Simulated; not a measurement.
# Sn (Im-3m): relaxation of cell and ions, by script

Aim: a relaxation of cell and ions, for Sn (Im-3m), run from a script.

Program: the Python package of the program. Level of theory: DFT PBEsol, plane waves, PAW. These are calculated values, not measurements.

### Step 1. The structure

It takes space group Im-3m (No. 229, cubic). Conventional cell: a = 3.789 Å, b = 3.789 Å, c = 3.789 Å, α = 90.00°, β = 90.00°, γ = 90.00°. Sn (site symmetry m-3m) has 8 Sn at 3.28 Å as nearest neighbours.

No structure file is read: the coordinates are typed or built in the script.

### Step 2. Script

File run_vcrelax.py:

```python
# -*- coding: utf-8 -*-
"""Cell relaxation of Sn."""

import dft as az
from ase import Atoms
from ase.data import atomic_numbers
from ase.io import write
from ase.neighborlist import neighbor_list
import numpy as np
from pymatgen.core import Lattice, Structure
from pymatgen.io.ase import AseAtomsAdaptor
import spglib

def edges_and_angles(cell):
    cell = np.asarray(cell)
    a, b, c = np.linalg.norm(cell, axis=1)
    cosines = cell[1] @ cell[2] / (b * c), cell[0] @ cell[2] / (a * c), cell[0] @ cell[1] / (a * b)
    return (a, b, c, *np.degrees(np.arccos(cosines)))


def main():
    pmg_structure = Structure(
        Lattice([[-1.894652, 1.894652, 1.894652], [1.894652, -1.894652, 1.894652], [1.894652, 1.894652, -1.894652]]),
        ["Sn"],
        [
            [0.0, 0.0, 0.0],
        ],
    )
    crystal = az.Crystal.from_ase(AseAtomsAdaptor.get_atoms(pmg_structure))

    # every cell quantity that the symmetry leaves free
    calc = (
        crystal.calculation()
        .kpoints(10, 10, 10)
        .occupations("Fermi-Dirac")
        .basis(450)
        .functional("PBEsol")
        .relax(force_tolerance=0.05, cell=True)
        .potential()
    )
    steps = []


    def follow(event):
        if event["event"] != "relax_step":
            return
        row = event["data"]
        steps.append(row)
        print(f"step {row['step']:3d}  E = {row['lagrangian_ev']:.5f} eV  largest force component = {row['allowed_force_max_ev_ang']:.4f} eV/A  P = {row['pressure_gpa']:.3f} GPa")


    outcome = calc.session().plan(threads=1).execute(on_event=follow)
    report = outcome.report

    first, last = steps[0], steps[-1]
    symbols = [site.symbol for site in outcome.lattice.sites]
    print(f"energy gained {first['lagrangian_ev'] - last['lagrangian_ev']:.4f} eV in {len(steps) - 1} steps")
    for label, vectors in (("before", first["cell_ang"]), ("after", outcome.lattice.cell_ang)):
        print(label, "a b c (A) {:.4f} {:.4f} {:.4f}  angles {:.2f} {:.2f} {:.2f}".format(*edges_and_angles(vectors)), f" V = {abs(np.linalg.det(vectors)):.3f} A^3")
    print("final stress xx yy zz (GPa, compression positive):", np.round(np.diag(report["stress_gpa"]), 3) + 0.0)

    final = Atoms(symbols, positions=last["positions_ang"], cell=outcome.lattice.cell_ang, pbc=True)
    i, j, d = neighbor_list("ijd", final, 4.5)
    print("neighbours within 1.15 times the shortest distance of each atom (A)")
    for atom in range(len(final)):
        near = [m for m in np.argsort(d) if i[m] == atom]
        shell = [m for m in near if d[m] < 1.15 * d[near[0]]]
        print(f"{symbols[atom]}{atom} ({len(shell)}):", ", ".join(f"{symbols[j[m]]} {d[m]:.3f}" for m in shell))

    relaxed = Atoms(symbols, positions=[site.position_ang for site in outcome.lattice.sites], cell=outcome.lattice.cell_ang, pbc=True)
    write("relaxed.vasp", relaxed, format="vasp")

    fractions = [site.position_frac for site in outcome.lattice.sites]
    numbers = [atomic_numbers[s] for s in symbols]
    for tolerance in (1e-3, 1e-2, 1e-1):
        print(f"space group at {tolerance} A:", spglib.get_spacegroup((outcome.lattice.cell_ang, fractions, numbers), symprec=tolerance))

    print(f"free energy      {report['free_energy_ev']:.5f} eV")
    print(f"per atom         {report['free_energy_ev'] / len(outcome.lattice.sites):.5f} eV")
    print(f"SCF iterations   {report['n_iterations']}  (converged: {report['converged']})")

    v = outcome.potential()
    line = v.v_es_ev.mean(axis=(0, 1))
    print("planar mean of the electrostatic potential along the third grid axis (eV):")
    print(np.round(line[:: max(len(line) // 12, 1)], 3))


if __name__ == "__main__":
    main()
```

### Step 3. The input behind the calls

The engine receives this input:

```yaml
crystal:
  lattice:
    - [-1.894652, 1.894652, 1.894652]
    - [1.894652, -1.894652, 1.894652]
    - [1.894652, 1.894652, -1.894652]
  atoms:
    - { symbol: Sn, position: [0.0, 0.0, 0.0] }
basis:
  ecutwfc: 450.0
kpoints:
  mp_grid:
    grid: [10, 10, 10]
hamiltonian:
  xc: pbesol
scf:
  occupations:
    method: fermi_dirac
relax:
  f_tol: 0.05
  cell: {}
output:
  write_potential: true
```

### Step 4. Launch

Launch:

```bash
python run_vcrelax.py
```

The log of the run:

```text
step   1  E = -5949.74412 eV  largest force component = 0.0000 eV/A  P = -2.064 GPa
step   2  E = -5949.75196 eV  largest force component = 0.0000 eV/A  P = 0.111 GPa
step   3  E = -5949.75197 eV  largest force component = 0.0000 eV/A  P = -0.010 GPa
step   4  E = -5949.75181 eV  largest force component = 0.0000 eV/A  P = -0.014 GPa
energy gained 0.0077 eV in 3 steps
before a b c (A) 3.2816 3.2816 3.2816  angles 109.47 109.47 109.47  V = 27.205 A^3
after a b c (A) 3.2352 3.2352 3.2352  angles 109.47 109.47 109.47  V = 26.067 A^3
final stress xx yy zz (GPa, compression positive): [-0.014 -0.014 -0.014]
neighbours within 1.15 times the shortest distance of each atom (A)
Sn0 (8): Sn 3.235, Sn 3.235, Sn 3.235, Sn 3.235, Sn 3.235, Sn 3.235, Sn 3.235, Sn 3.235
space group at 0.001 A: Im-3m (229)
space group at 0.01 A: Im-3m (229)
space group at 0.1 A: Im-3m (229)
free energy      -5949.75181 eV
per atom         -5949.75181 eV
SCF iterations   4  (converged: True)
planar mean of the electrostatic potential along the third grid axis (eV):
[ 8.968  8.166  6.849  7.024  9.169 11.319 11.965 11.319  9.169  7.024
  6.849  8.166]
```

Run time: 5 s. Hardware: 1 thread of Arm Neoverse V1, shared host; peak memory 0.42 GiB.

relaxed.vasp, as written:

```text
Sn
 1.0000000000000000
    -1.8678453916828626    1.8678453916828626    1.8678453916828626
     1.8678453916828626   -1.8678453916828626    1.8678453916828626
     1.8678453916828626    1.8678453916828626   -1.8678453916828626
 Sn
   1
Cartesian
  0.0000000000000000  0.0000000000000000  0.0000000000000000
```

### Step 5. The run's own record

From the engine's report, whether the script printed it or not:

| item | value |
| --- | --- |
| SCF cycles in all | 18 |
| k-points solved | 47 |
| plane waves | 555 |
| bands | 11 |
| valence electrons | 14 |
| free energy (eV) | -5949.75181 |
| Fermi level (eV) | 11.301 |
| lowest empty less highest filled level on the mesh, by band count (eV) | -10.759 |
| pressure (GPa; positive when compressed) | -0.01 |

### Step 6. Path of the relaxation

The steps of the relaxation:

| step | E - E(step 1) (eV/cell) | largest force component (eV/Å) | pressure (GPa) | volume (Å³) |
| --- | --- | --- | --- | --- |
| 1 | 0.0000 | 0.0000 | -2.06 | 27.20 |
| 2 | -0.0078 | 0.0000 | 0.11 | 26.01 |
| 3 | -0.0078 | 0.0000 | -0.01 | 26.07 |
| 4 | -0.0077 | 0.0000 | -0.01 | 26.07 |

Step 1 is the start. Step 4 repeats the geometry before it on a plane-wave basis chosen anew for that cell, so its energy need not be comparable with the rows above.

Lengths and angles in the start's conventional setting:

|  | before | after | change |
| --- | --- | --- | --- |
| a (Å) | 3.789 | 3.736 | -1.4 % |
| b (Å) | 3.789 | 3.736 | -1.4 % |
| c (Å) | 3.789 | 3.736 | -1.4 % |
| volume (Å³/atom) | 27.20 | 26.07 | -4.2 % |
| shortest distance (Å) | 3.282 | 3.235 | -1.4 % |
| space group (0.01 Å) | Im-3m | Im-3m | same |

Forces and stress were held to the start's 48 operations: a distortion of lower symmetry was not tested.

### Step 7. Results

```
                                         quantity                                                                      value
                                      free energy                                                              -5949.7518 eV
                          moves of the relaxation                                                                          2
energy gained (ahead of the last change of basis)                                                               7.8 meV/atom
                     last largest force component                                                                0.0000 eV/Å
                        relaxed conventional cell  a = 3.736 Å, b = 3.736 Å, c = 3.736 Å, α = 90.00°, β = 90.00°, γ = 90.00°
                           space group at the end                                                                      Im-3m
```

The volume shrank by 4.2 % over 2 moves, and the space group stayed Im-3m. What to keep in mind:
- For a metal this k-point mesh is coarse: on a finer one energies can move by several to tens of meV an atom and pressures by half a GPa or more, differences at one mesh by less.
- Energies along a relaxation are free energies. Rows at an unchanged volume are solved on a plane-wave basis chosen afresh for that cell, so the energy jumps there and such rows are no steps of the walk.
- Edges and angles that the script prints are those of the cell as typed, here a primitive one.
